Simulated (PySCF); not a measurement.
# M06-2X/6-31G(d) (spherical functions) run of C2H5BCl2 (SMILES ClBCCCl)

What is the vertical singlet–triplet gap of C2H5BCl2 at M06-2X/6-31G* (spherical functions)? Input form: a Python script.

The calculation is run with PySCF 2.14.0.

### 1 The structure to begin with

C2H5BCl2: 10 atoms, total charge 0, spin state singlet. SMILES: `ClBCCCl`. The shape is that of a GFN2-xTB optimisation. This is one conformer, not always the lowest.

Bond lengths: Cl1–B2 1.688 Å, B2–C3 1.584 Å, C3–C4 1.521 Å, C4–Cl5 1.791 Å, B2–H6 1.174 Å, C3–H7 1.094 Å, C3–H8 1.094 Å, C4–H9 1.090 Å, C4–H10 1.090 Å. Some angles: Cl1–B2–C3 121.1°, B2–C3–C4 115.8°, C3–C4–Cl5 110.8°, Cl1–B2–H6 118.7°, C3–B2–H6 120.2°, B2–C3–H7 108.8°, B2–C3–H8 109.1°, C4–C3–H7 108.9°, C4–C3–H8 108.9°, C3–C4–H9 111.5°.

### 2 A single-point energy at M06-2X/6-31G(d) (spherical functions)

Input file input.py:

```python
from pyscf import gto, dft

mol = gto.M(
    atom='''
Cl    -3.632167    -0.459185     2.850387
B     -0.459506    -0.776564     2.759624
C      1.083966    -0.184777     0.264694
C     -0.476098     0.643641    -2.003469
Cl     1.509060     1.234161    -4.679283
H      0.595075    -1.461495     4.586838
H      2.490376     1.273845     0.679224
H      2.191893    -1.851289    -0.255982
H     -1.813287    -0.815360    -2.575508
H     -1.489293     2.397004    -1.626525
''',
    verbose=3,
    max_memory=1860,
    spin=0,
    charge=0,
    basis='6-31g*',
    unit='bohr',
)

mf = dft.RKS(mol)
mf.xc = 'm06-2x'
mf.grids.level = 6
mf.conv_tol = 1e-10
mf.kernel()
if not mf.converged:
    mf = mf.newton().run(mf.mo_coeff, mf.mo_occ)

energy = mf.e_tot
print(f'total energy: {energy:.8f} hartree')
```

Launch:

```sh
$ OMP_NUM_THREADS=1 python input.py
```

Output:

```text
converged SCF energy = -1024.37635863344
total energy: -1024.37635863 hartree
```

Run time: 67 s. Hardware: 1 thread of Arm Neoverse V1, shared host; peak memory 0.47 GiB.

### 3 The triplet

input.py, as its differences from that of step 2:

```diff
@@ -2,3 +2,3 @@
 
-mol = gto.M(
+system = gto.M(
     atom='''
@@ -15,14 +15,13 @@
 ''',
-    verbose=3,
     max_memory=1860,
-    spin=0,
-    charge=0,
+    verbose=4,
+    unit='bohr',
+    spin=2,
     basis='6-31g*',
-    unit='bohr',
 )
 
-mf = dft.RKS(mol)
+mf = dft.UKS(system)
 mf.xc = 'm06-2x'
+mf.conv_tol = 1e-10
 mf.grids.level = 6
-mf.conv_tol = 1e-10
 mf.kernel()
@@ -32,2 +31,2 @@
 energy = mf.e_tot
-print(f'total energy: {energy:.8f} hartree')
+print('Final energy', energy)
```

Launch:

```sh
$ OMP_NUM_THREADS=1 python input.py
```

Output:

```text
PySCF version 2.14.0

[INPUT] num. atoms = 10
[INPUT] num. electrons = 56
[INPUT] charge = 0
[INPUT] spin (= nelec alpha-beta = 2S) = 2
[INPUT] symmetry False subgroup None
[INPUT] Mole.unit = bohr
[INPUT] Symbol           X                Y                Z      unit          X                Y                Z       unit  Magmom
[INPUT]  1 Cl    -1.922060002656  -0.242990237596   1.508359842703 AA   -3.632167000000  -0.459185000000   2.850387000000 Bohr   0.0
[INPUT]  2 B     -0.243160103481  -0.410939971621   1.460330131508 AA   -0.459506000000  -0.776564000000   2.759624000000 Bohr   0.0
[INPUT]  3 C      0.573610104612  -0.097779777502   0.140070032667 AA    1.083966000000  -0.184777000000   0.264694000000 Bohr   0.0
[INPUT]  4 C     -0.251940211765   0.340600149214  -1.060190137585 AA   -0.476098000000   0.643641000000  -2.003469000000 Bohr   0.0
[INPUT]  5 Cl     0.798560161911   0.653089875806  -2.476169927045 AA    1.509060000000   1.234161000000  -4.679283000000 Bohr   0.0
[INPUT]  6 H      0.314900128788  -0.773389847874   2.427250139782 AA    0.595075000000  -1.461495000000   4.586838000000 Bohr   0.0
[INPUT]  7 H      1.317850225822   0.674089744244   0.359429861910 AA    2.490376000000   1.273845000000   0.679224000000 Bohr   0.0
[INPUT]  8 H      1.159899824375  -0.979659949627  -0.135459840806 AA    2.191893000000  -1.851289000000  -0.255982000000 Bohr   0.0
[INPUT]  9 H     -0.959550157257  -0.431469930696  -1.362900140142 AA   -1.813287000000  -0.815360000000  -2.575508000000 Bohr   0.0
[INPUT] 10 H     -0.788099915983   1.268439891284  -0.860719962992 AA   -1.489293000000   2.397004000000  -1.626525000000 Bohr   0.0

nuclear repulsion = 241.715666326973
number of shells = 44
number of NR pGTOs = 203
number of NR cGTOs = 88
basis = 6-31g*
ecp = {}

******** <class 'pyscf.dft.uks.UKS'> ********
method = UKS
initial guess = minao
damping factor = 0
level_shift factor = 0
DIIS = <class 'pyscf.scf.diis.CDIIS'>
diis_start_cycle = 1
diis_space = 8
diis_damp = 0
SCF conv_tol = 1e-10
SCF conv_tol_grad = None
SCF max_cycles = 50
direct_scf = True
direct_scf_tol = 1e-13
number electrons alpha = 29  beta = 27
XC library pyscf.dft.libxc version 7.0.0
    S. Lehtola, C. Steigemann, M. J.T. Oliveira, and M. A.L. Marques.,  SoftwareX 7, 1–5 (2018)
XC functionals = m06-2x
    Y. Zhao and D. G. Truhlar.,  Theor. Chem. Acc. 120, 215 (2008)
    Y. Zhao and D. G. Truhlar.,  Theor. Chem. Acc. 120, 215 (2008)
radial grids:
    Treutler-Ahlrichs [JCP 102, 346 (1995); DOI:10.1063/1.469408] (M4) radial grids

becke partition: Becke, JCP 88, 2547 (1988); DOI:10.1063/1.454033
pruning grids: <function nwchem_prune>
grids dens level: 6
symmetrized grids: False
atomic radii adjust function: <function treutler_atomic_radii_adjust>
small_rho_cutoff = 0
Set gradient conv threshold to 1e-05
tot grids = 486520
init E= -1024.94655009295
[... the frontier-level lines of each cycle are left out ...]


cycle= 1 E= -1024.14386198814  delta_E= 0.803  |g|= 0.206  |ddm|= 2.14


cycle= 2 E= -1024.1582243917  delta_E= -0.0144  |g|= 0.202  |ddm|= 0.494


cycle= 3 E= -1024.17928553739  delta_E= -0.0211  |g|= 0.0272  |ddm|= 0.214


cycle= 4 E= -1024.18032436938  delta_E= -0.00104  |g|= 0.0191  |ddm|= 0.0773


cycle= 5 E= -1024.18071513692  delta_E= -0.000391  |g|= 0.00746  |ddm|= 0.0381


cycle= 6 E= -1024.18084495317  delta_E= -0.00013  |g|= 0.00382  |ddm|= 0.0262


cycle= 7 E= -1024.18088644579  delta_E= -4.15e-05  |g|= 0.00124  |ddm|= 0.0186


cycle= 8 E= -1024.18089178169  delta_E= -5.34e-06  |g|= 0.000825  |ddm|= 0.00641


cycle= 9 E= -1024.18089290119  delta_E= -1.12e-06  |g|= 0.000206  |ddm|= 0.00332


cycle= 10 E= -1024.18089297672  delta_E= -7.55e-08  |g|= 0.000118  |ddm|= 0.000563


cycle= 11 E= -1024.18089300401  delta_E= -2.73e-08  |g|= 3.84e-05  |ddm|= 0.000475


cycle= 12 E= -1024.18089300764  delta_E= -3.63e-09  |g|= 2.56e-05  |ddm|= 0.000172


cycle= 13 E= -1024.18089300877  delta_E= -1.13e-09  |g|= 9.46e-06  |ddm|= 0.0001


cycle= 14 E= -1024.18089300887  delta_E= -1.06e-10  |g|= 6.18e-06  |ddm|= 2.91e-05


cycle= 15 E= -1024.18089300895  delta_E= -7.64e-11  |g|= 2.72e-06  |ddm|= 2.43e-05


Extra cycle  E= -1024.18089300895  delta_E= 4.77e-12  |g|= 2.35e-06  |ddm|= 6.79e-06
converged SCF energy = -1024.18089300895  <S^2> = 2.0048151  2S+1 = 3.0032083
Final energy -1024.180893008945
```

It took 3 min on 1 thread of Arm Neoverse V1, shared host; peak memory 0.53 GiB.

### 4 Results

At M06-2X/6-31G* (spherical functions):

| quantity | value |
| --- | --- |
| singlet: total energy | -1024.37636 Eh |
| singlet: dipole moment | 1.59 D |
| singlet: HOMO energy | -9.41 eV |
| singlet: LUMO energy | -0.30 eV |
| singlet: HOMO–LUMO gap | 9.11 eV |
| triplet: total energy | -1024.18089 Eh |
| triplet: dipole moment | 0.54 D |
| triplet: HOMO energy (highest over α and β) | -4.32 eV |
| triplet: ⟨S²⟩ | 2.005 |
| vertical energy of the triplet above the singlet | 5.319 eV |

**Reading.** At this shape the triplet lies 5.32 eV (513 kJ/mol) above the singlet.
